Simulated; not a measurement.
# TlAg3Te2: guest atoms put in

Aim: for TlAg3Te2, put Li on empty sites and find the uptake energy and the swelling.

Computed with an electronic-structure code (DFT PBE+D3(BJ), scalar-relativistic, plane waves, PAW, unless a step's input says otherwise).

3 further runs of the same task are left out: 1 that didn't finish, 2 set aside as unsound or not needed.

**1. Starting point**

It takes space group Cmmm (No. 65, orthorhombic). The conventional cell has a = 3.267 Å, b = 17.136 Å, c = 5.046 Å, α = 90.00°, β = 90.00°, γ = 90.00°. Tl (site symmetry mmm) has 4 Ag at 3.01 Å and 2 Tl at 3.27 Å as nearest neighbours. Ag (site symmetry mmm) has 4 Tl at 3.01 Å and 4 Te at 3.03 Å and 2 Ag at 3.27 Å as nearest neighbours. Around Ag (site symmetry m2m) lie 4 Ag at 2.90 to 3.27 Å and 4 Te at 3.05 Å. Around Te (site symmetry m2m) lie 6 Ag at 3.03 to 3.05 Å and 2 Te at 3.27 Å.

As a file:

```xyz
6
Lattice="1.6333 -8.5678 0.0000 1.6333 8.5678 0.0000 0.0000 0.0000 5.0458" Properties=species:S:1:pos:R:3 pbc="T T T"
Tl    0.0000    0.0000    0.0000
Ag    1.6333    0.0000    2.5229
Ag    1.6333    3.0865    0.0000
Ag    1.6333   -3.0865    0.0000
Te    1.6333    6.0126    2.5229
Te    1.6333   -6.0126    2.5229
```

This cell was relaxed beforehand with the same method: volume 23.54 Å³/atom, gap on the mesh none (metal).

Reference energy of this cell: -48177.8924 eV (6 atoms, 10×10×6 mesh, zero smearing).

**2. Next: 1 Li put on empty site 2 in one host cell**

The empty site lies 2.09 Å from the nearest host atom; the cell of 1 host cell is widened for the start only if the site is tight.

The cell holds 1 Tl, 3 Ag, 2 Te, 1 Li: a = 9.594 Å, b = 9.594 Å, c = 5.550 Å, α = 90.00°, β = 90.00°, γ = 158.41°.

**3. A first look at the start**

File input.yaml:

```yaml
crystal:
  lattice:
    - [1.796665439, -9.4245333979, 0.0]
    - [1.796665439, 9.4245333979, 0.0]
    - [0.0, 0.0, 5.5503262542]
  atoms:
    - { symbol: Tl, position: [0.0, 0.0, 0.0] }
    - { symbol: Ag, position: [0.5, 0.5, 0.5] }
    - { symbol: Ag, position: [0.3198768255, 0.6801231745, 0.0] }
    - { symbol: Ag, position: [0.6801231745, 0.3198768255, 0.0] }
    - { symbol: Te, position: [0.1491133772, 0.8508866228, 0.5] }
    - { symbol: Te, position: [0.8508866228, 0.1491133772, 0.5] }
    - { symbol: Li, position: [0.0, 0.5, 0.3333333333] }
basis:
  ecutwfc: 420
kpoints:
  mp_grid: { grid: [6, 6, 4] }
hamiltonian:
  xc: pbe
  dispersion: d3bj
scf:
  occupations: { method: gaussian, width: 0.1 }
output:
  forces: true
  stress: true
  eigenvalues: true
```

Started as:

```
$ dft run input.yaml --threads 2 --pin off --max-ram 5120MiB --backend cpu --events-out ev --progress --plain --runs-dir out
```

The program printed, shortened:

```text
[...]
SCF converged after 9 iterations
Free energy (F): -48381.533610 eV
[...]
E sigma→0 (E₀):  -48381.522876 eV
Entropy (-TS):   -0.021468 eV (-3.067 meV/atom)
Fermi energy:    9.221137 eV
[...]
--- Forces (eV/Å), atoms counted from 1 ---
  atom   1  Tl     0.00000000     0.00000000     0.00809896
  atom   2  Ag     0.00000000     0.00000000    -0.04017677
  atom   3  Ag     0.25071708    -0.00579476    -0.56833342
  atom   4  Ag    -0.25071708     0.00579476    -0.56833342
  atom   5  Te     0.75181026     2.10640057     0.81749598
  atom   6  Te    -0.75181026    -2.10640057     0.81749598
  atom   7  Li     0.00000000     0.00000000    -0.46621780
[...]
--- Stress (GPa, compression-positive) ---
       -5.122867       2.153841       0.000000
        2.153841      -1.483786       0.000000
        0.000000       0.000000      -4.701988
  P = ⅓ Tr σ = -3.7695 GPa (-37.695 kbar)
--- Band table (eV; the first three rows and the last of 60) ---
[...]
```

Wall time 14 s (2 threads of Intel Xeon 6975P-C (Granite Rapids), shared host); peak memory 0.82 GiB.

The probe gives pressure -3.8 GPa, largest force 2.38 eV/Å, gap on this mesh none (metal). Stress or forces are large, so a loose relaxation on a coarse mesh comes first.

**4. Rough relaxation on the coarse mesh**

Changes to input.yaml since step 3:

```diff
@@ -26 +26,6 @@
   eigenvalues: true
+relax:
+  adjacent_minimum: "off"
+  f_tol: 0.0325
+  max_steps: 70
+  cell: { stress_tol: 0.24 }
```

Started as:

```
$ dft run input.yaml --threads 2 --pin off --max-ram 5120MiB --backend cpu --events-out ev --progress --plain --runs-dir out
```

The program printed, shortened:

```text
Warning: RAYON_NUM_THREADS=2 ignored (pool sized by the plan → 2); use --threads N
[...]
Pseudopotentials: kind: paw
Pseudopotential: Tl, paw, valence charge 13, recommended cutoff 420 eV (normal), Tl.paw
Pseudopotential: Ag, paw, valence charge 19, recommended cutoff 420 eV (normal), Ag.paw
Pseudopotential: Te, paw, valence charge 16, recommended cutoff 420 eV (normal), Te.paw
Pseudopotential: Li, paw, valence charge 3, recommended cutoff 420 eV (normal), Li.paw
Functional definition: PBE
[...]
Crystal: 7 atoms, lattice volume = 187.964 Å³
Basis set: ecut = 420 eV, 3651 PW (Γ), FFT grids on a1+a2, a2, a3, exchange–correlation on 50×144×80 points (8 copies of the dense FFT grid, shifted against one another)
Bands: 63, of which v1, the nominal top of the filled ones, is band 53 counted from 1 (52 counted from 0)
Symmetry: 2 space group operations
[...]
relax step   7: F+E_penalty+E_count = -48383.82881196 eV  Δ(F+E_penalty+E_count) = -1.475e-1 eV  max|allowed force component| = 1.809e-1 eV/Å  Δτ_max = 0.1969 Å  P = -0.830 GPa  Ω = 165.639 Å³  energy of the carried Pulay correction = +5.702e-3 eV  (8 SCF iters, dr2 threshold 7.00e-7 eV, accepted)
relax step   8: F+E_penalty+E_count = -48383.78480745 eV  Δ(F+E_penalty+E_count) = +4.400e-2 eV  max|allowed force component| = 5.482e-1 eV/Å  Δτ_max = 0.1931 Å  P = +1.126 GPa  Ω = 161.934 Å³  energy of the carried Pulay correction = +6.774e-3 eV  (8 SCF iters, dr2 threshold 7.00e-7 eV, [...]
relax step   9: F+E_penalty+E_count = -48383.88358897 eV  Δ(F+E_penalty+E_count) = -5.478e-2 eV  max|allowed force component| = 8.346e-2 eV/Å  Δτ_max = 0.0965 Å  P = -0.400 GPa  Ω = 164.334 Å³  energy of the carried Pulay correction = +6.075e-3 eV  (10 SCF iters, accepted)
```

**5. The output, continued: 1 Li put on empty site 2 of 1 host cells, relaxed**

The log, continued:

```text
relax step  10: F+E_penalty+E_count = -48383.89288689 eV  Δ(F+E_penalty+E_count) = -9.298e-3 eV  max|allowed force component| = 6.510e-2 eV/Å  Δτ_max = 0.1000 Å  P = +0.136 GPa  Ω = 163.055 Å³  energy of the carried Pulay correction = +6.446e-3 eV  (6 SCF iters, dr2 threshold 7.00e-7 eV, accepted)
relax step  11: F+E_penalty+E_count = -48383.89456973 eV  Δ(F+E_penalty+E_count) = -1.683e-3 eV  max|allowed force component| = 3.037e-2 eV/Å  Δτ_max = 0.0727 Å  P = -0.025 GPa  Ω = 163.704 Å³  energy of the carried Pulay correction = +6.257e-3 eV  (7 SCF iters, dr2 threshold 2.65e-7 eV, accepted)
Basis set: ecut = 420 eV, 3191 PW (Γ), FFT grids on a1+a2, a2, a3, exchange–correlation on 48×144×72 points (8 copies of the dense FFT grid, shifted against one another)
Initial wavefunctions: pseudopotential atomic-orbital guess (no wavefunctions were taken with the density)
iter 1 solved again at ethr=1.66e-7 eV; its pass at ethr=3.10e-3 eV (dr2=1.74e-4 eV) is discarded
SCF iter   1: F=—  HF=-48383.889495 eV  |F-HF|=—  |Δ(HF+E_count)|=         —  Δρ=3.12e-4  dr2=1.80e-5  ethr=1.66e-7  ⟨swp⟩=4.0  Hψ=24736  notcnv=0
preconditioner: auto → LDOS  [metal: Δε(μ)=0.008 eV  Ē_g=9.664 eV  σ=0.100 eV  W_gap=0.05  n_scr=46 (ndim 8)  ℏωp=22.3 eV  f_vac=0.011  D(μ)=3.22/eV (n_scr^D=18)  β→1.0]
SCF iter   2: F=—  HF=-48383.889801 eV  |F-HF|=—  |Δ(HF+E_count)|=   3.07e-4  Δρ=1.13e-4  dr2=1.50e-5  ethr=1.72e-8  ⟨swp⟩=2.0  Hψ=6938  notcnv=0
SCF iter   3: F=—  HF=-48383.889800 eV  |F-HF|=—  |Δ(HF+E_count)|=   1.05e-6  Δρ=5.79e-5  dr2=4.47e-6  ethr=1.43e-8  ⟨swp⟩=2.0  Hψ=6934  notcnv=0
SCF iter   4: F=—  HF=-48383.889752 eV  |F-HF|=—  |Δ(HF+E_count)|=   4.84e-5  Δρ=1.55e-5  dr2=2.90e-7  ethr=4.26e-9  ⟨swp⟩=2.0  Hψ=4784  notcnv=0
SCF iter   5: F=—  HF=-48383.889752 eV  |F-HF|=—  |Δ(HF+E_count)|=   3.23e-8  Δρ=2.88e-6  dr2=1.08e-8  ethr=2.76e-10  ⟨swp⟩=2.0  Hψ=6832  notcnv=0
SCF iter   6: F=-48383.889752 eV  HF=-48383.889752 eV  |F-HF|=7.86e-10  |Δ(HF+E_count)|=   4.64e-9  Δρ=7.40e-7  dr2=1.29e-9  ethr=1.54e-12  ⟨swp⟩=4.2  Hψ=18131  notcnv=0
SCF 12 converged in 6 iterations: F = -48383.889752 eV  dr2 = 1.29e-9
relax step  12: F+E_penalty+E_count = -48383.88975169 eV  Δ(F+E_penalty+E_count) = +4.818e-3 eV  max|allowed force component| = 3.086e-2 eV/Å  Δτ_max = 0.0000 Å  P = -0.045 GPa  Ω = 163.704 Å³  stress off target by 1.74e-1 GPa  SCF on the basis re-selected at this cell (its energy is not comparable with the rows above)  (6 SCF iters)
basis re-selected at this cell: Δ(F+E_penalty+E_count) = +4.818e-3 eV, ΔP = -0.019 GPa vs the last step (what re-selecting the basis moved, of the pressure what is left beyond the Pulay correction that the steps carried, after the strain that the cell walked since its last selection, with what the two solves' SCF thresholds leave and, on support functions, any second-order correction that the steps lacked; it is no measure of the basis error at this ecutwfc). The dense FFT grid was sized anew with the basis: this SCF ran on 24×72×36 points, the steps before it on 25×72×40, so part of this shift can come from that change (see relax.cell in the input reference). This SCF's stress stands 1.74e-1 GPa from its target on what of the cell is left free (relax.cell.stress_tol is 2.40e-1 GPa) and its largest allowed force component is 3.09e-2 eV/Å (relax.f_tol is 3.25e-2 eV/Å): within both
SCF converged after 6 iterations
Free energy (F): -48383.889752 eV
Harris-Foulkes:  -48383.889752 eV  (|F-HF|=7.86e-10)
Internal energy: -48383.873647 eV  (E = F + TS)
E sigma→0 (E₀):  -48383.881699 eV
Entropy (-TS):   -0.016105 eV (-2.301 meV/atom)
Fermi energy:    11.180829 eV
--- Per-component energies (eV) ---
  E_band       = -1554.865973
  E_kinetic    = 2301.133326
  E_local      = -12286.883863  (includes V_loc(G=0)·N_el)
  E_nonlocal   = -94.328824
  E_hartree    = 5938.554778
  E_xc         = -1044.661978
  E_vxc        = -1068.783418  (∫ρ·V_xc dr)
  E_paw        = -31217.786123  (= ΣΔE_a)
  E_vpaw       = -2283.113569  (= ΣTr[D̂ρ^β])
  E_aug_tail   = 0.000624  (compensation charges beyond the density's cutoff)
  E_ewald      = -11976.931860
  E_disp       = -2.969727  (pairwise vdW)
  E_smearing   = -0.016105  (= −TS)
  E_closure    = 0.000000  (closes the sum)
  Σ components = -48383.889752   (vs F -48383.889752, Δ=0.00e0)
--- Forces (eV/Å), atoms counted from 1 ---
  atom   1  Tl     0.00000000     0.00000000    -0.00572443
  atom   2  Ag     0.00000000     0.00000000     0.01085222
  atom   3  Ag     0.00866481    -0.00637667    -0.00303057
  atom   4  Ag    -0.00866481     0.00637667    -0.00303057
  atom   5  Te     0.00713622     0.03086470     0.00116758
  atom   6  Te    -0.00713622    -0.03086470     0.00116758
  atom   7  Li     0.00000000     0.00000000    -0.00140333
  max |Σ_I F_I| component: 1.53e-6 eV/Å
--- Stress (GPa, compression-positive) ---
        0.107212      -0.033990       0.000000
       -0.033990      -0.169428       0.000000
        0.000000       0.000000      -0.072456
  P = ⅓ Tr σ = -0.0449 GPa (-0.449 kbar)
--- Band table (eV; the first three rows and the last of 60) ---
  k-point 0: bands = ["-81.1935", "-80.6154", "-80.6082", "-44.7183", "-44.7045", "-44.6405", "-44.1447", "-44.1357", "-44.1268", "-44.0728", "-44.0708", "-44.0353", "-35.1992", "-25.8852", "-25.8848", "-25.8814", "-25.8811", "-25.8557", "-25.8556", "-25.8532", "-25.8530", "-25.8517", "-25.8517", "-1.1399", "-0.7415", "-0.6500", "-0.5255", "-0.4793", "-0.4606", "-0.3267", "3.2428", "5.4399", "6.0480", "6.0640", "6.1105", "6.1800", "6.3053", "6.4671", "6.5144", "6.5526", "6.6299", "6.7153", "6.9524", "7.3546", "7.3823", "7.8846", "7.9922", "8.1095", "8.7449", "9.7739", "10.9052", "10.9169", "11.2666", "11.7687", "12.2730", "12.7130", "15.6550", "15.6594", "15.9861", "16.1300", "16.9015", "17.2191", "17.8681"]
  k-point 1: bands = ["-81.1935", "-80.6154", "-80.6082", "-44.7183", "-44.7045", "-44.6405", "-44.1447", "-44.1357", "-44.1268", "-44.0728", "-44.0708", "-44.0353", "-35.1991", "-25.8852", "-25.8848", "-25.8814", "-25.8811", "-25.8558", "-25.8558", "-25.8531", "-25.8529", "-25.8518", "-25.8518", "-1.0050", "-0.8511", "-0.6495", "-0.4958", "-0.4387", "-0.3266", "-0.2771", "3.4353", "5.2183", "5.8449", "6.0098", "6.1142", "6.2296", "6.3353", "6.5138", "6.5149", "6.5390", "6.5756", "6.7980", "6.8987", "6.9882", "7.3360", "7.3783", "7.8478", "8.1374", "8.3518", "8.5848", "9.6979", "11.6814", "12.1907", "13.0093", "13.0895", "14.2332", "14.8373", "14.9489", "16.4060", "16.8863", "17.4794", "18.5427", "18.8311"]
  k-point 2: bands = ["-81.1935", "-80.6154", "-80.6082", "-44.7184", "-44.7046", "-44.6405", "-44.1447", "-44.1358", "-44.1268", "-44.0728", "-44.0708", "-44.0353", "-35.1991", "-25.8852", "-25.8848", "-25.8814", "-25.8810", "-25.8560", "-25.8559", "-25.8531", "-25.8529", "-25.8518", "-25.8518", "-0.9117", "-0.8344", "-0.6714", "-0.4668", "-0.4162", "-0.3272", "-0.1165", "3.5773", "5.2553", "5.6094", "5.9324", "6.1560", "6.2659", "6.3286", "6.3793", "6.4047", "6.4787", "6.6028", "6.6887", "6.6907", "7.0687", "7.2195", "7.3539", "7.3900", "7.5416", "8.0204", "8.2189", "11.0245", "11.2616", "11.6578", "12.3597", "13.5851", "16.0771", "16.7465", "16.8919", "17.0913", "17.6809", "18.0433", "18.2645", "18.4342"]
  k-point 59: bands = ["-81.1935", "-80.6154", "-80.6082", "-44.7184", "-44.7046", "-44.6405", "-44.1447", "-44.1358", "-44.1268", "-44.0728", "-44.0708", "-44.0353", "-35.1991", "-25.8850", "-25.8850", "-25.8814", "-25.8810", "-25.8560", "-25.8559", "-25.8530", "-25.8529", "-25.8518", "-25.8518", "-0.9428", "-0.7804", "-0.6713", "-0.4667", "-0.4163", "-0.3272", "-0.1507", "3.6244", "5.2737", "5.4223", "6.0056", "6.2561", "6.3268", "6.3393", "6.3874", "6.4032", "6.4508", "6.6016", "6.6484", "6.7208", "6.9039", "7.3351", "7.3397", "7.4122", "7.6780", "7.8105", "8.3996", "9.9844", "11.7696", "11.8479", "12.6810", "14.5376", "15.0695", "15.7960", "17.2224", "17.5959", "17.7595", "18.0634", "18.3504", "18.6723"]
--- Relaxed structure (11 steps of the walk, 10 accepted, 1 SCFs on fresh bases) ---
  F+E_penalty+E_count = -48383.88975169 eV   max|allowed force component| = 3.086e-2 eV/Å   (the final SCF, on the basis selected at the relaxed cell)
  cell:  # Å, volume = 163.7039 Å³
    - [1.149250333617435, -9.350420807209598, 0.0]
    - [2.360755600215679, 9.581378622282816, 0.0]
    - [0.0, 0.0, 4.947909038515741]
  atoms:
    - { symbol: Tl, position: [0.0, 0.0, -0.02842968680893494] }
    - { symbol: Ag, position: [0.5000000000000001, 0.5, 0.46834252039710156] }
    - { symbol: Ag, position: [0.3540931956187251, 0.7354531325531833, -0.021348256562008408] }
    - { symbol: Ag, position: [0.6459068043812751, 0.2645468674468167, -0.021348256562008408] }
    - { symbol: Te, position: [0.3284332118136166, 1.068783655397661, 0.4788136845892093] }
    - { symbol: Te, position: [0.6715667881863835, -0.06878365539766124, 0.4788136845892093] }
    - { symbol: Li, position: [5.551115123125783e-17, 0.5, 0.4784896436574321] }
```

Run time: 3.3 min. Hardware: 2 threads of Intel Xeon 6975P-C (Granite Rapids), shared host; peak memory 0.86 GiB.

Step by step:

| step | energy from step 1 (eV/cell) | largest force component (eV/Å) | pressure (GPa) | volume (Å³) |
| --- | --- | --- | --- | --- |
| 1 | 0.0000 | 2.1064 | -3.77 | 187.96 |
| 2 | -1.1229 | 1.1435 | -3.50 | 176.96 |
| 3 | -1.8316 | 0.2632 | 0.35 | 162.16 |
| 4 | -1.9266 | 0.3713 | 1.82 | 161.48 |
| 5 | -2.0079 | 0.1464 | -0.07 | 165.51 |
| 6 | -2.1477 | 0.2264 | -0.78 | 166.08 |
| 7 | -2.2952 | 0.1809 | -0.83 | 165.64 |
| 8x | -2.2512 | 0.5482 | 1.13 | 161.93 |
| 9 | -2.3500 | 0.0835 | -0.40 | 164.33 |
| 10 | -2.3593 | 0.0651 | 0.14 | 163.05 |
| 11 | -2.3610 | 0.0304 | -0.03 | 163.70 |
| 12 | -2.3561 | 0.0309 | -0.04 | 163.70 |

Step 1 is the start. Step 12 repeats the geometry before on a plane-wave basis chosen anew for that cell, so the energy can jump there without any move; the table keeps such jumps. 1 step was tried and not accepted (marked x).

| input's cell | before | after | change |
| --- | --- | --- | --- |
| a (Å) | 9.594 | 9.421 | -1.8 % |
| b (Å) | 9.594 | 9.868 | +2.9 % |
| c (Å) | 5.550 | 4.948 | -10.9 % |
| γ (°) | 158.41 | 159.15 | +0.74° |
| volume (Å³/atom) | 26.85 | 23.39 | -12.9 % |

The largest move, 0.84 Å, apart from the change of the cell, is shared by several atoms, Te6 among them.

(Part 1 of 2 ends here.)
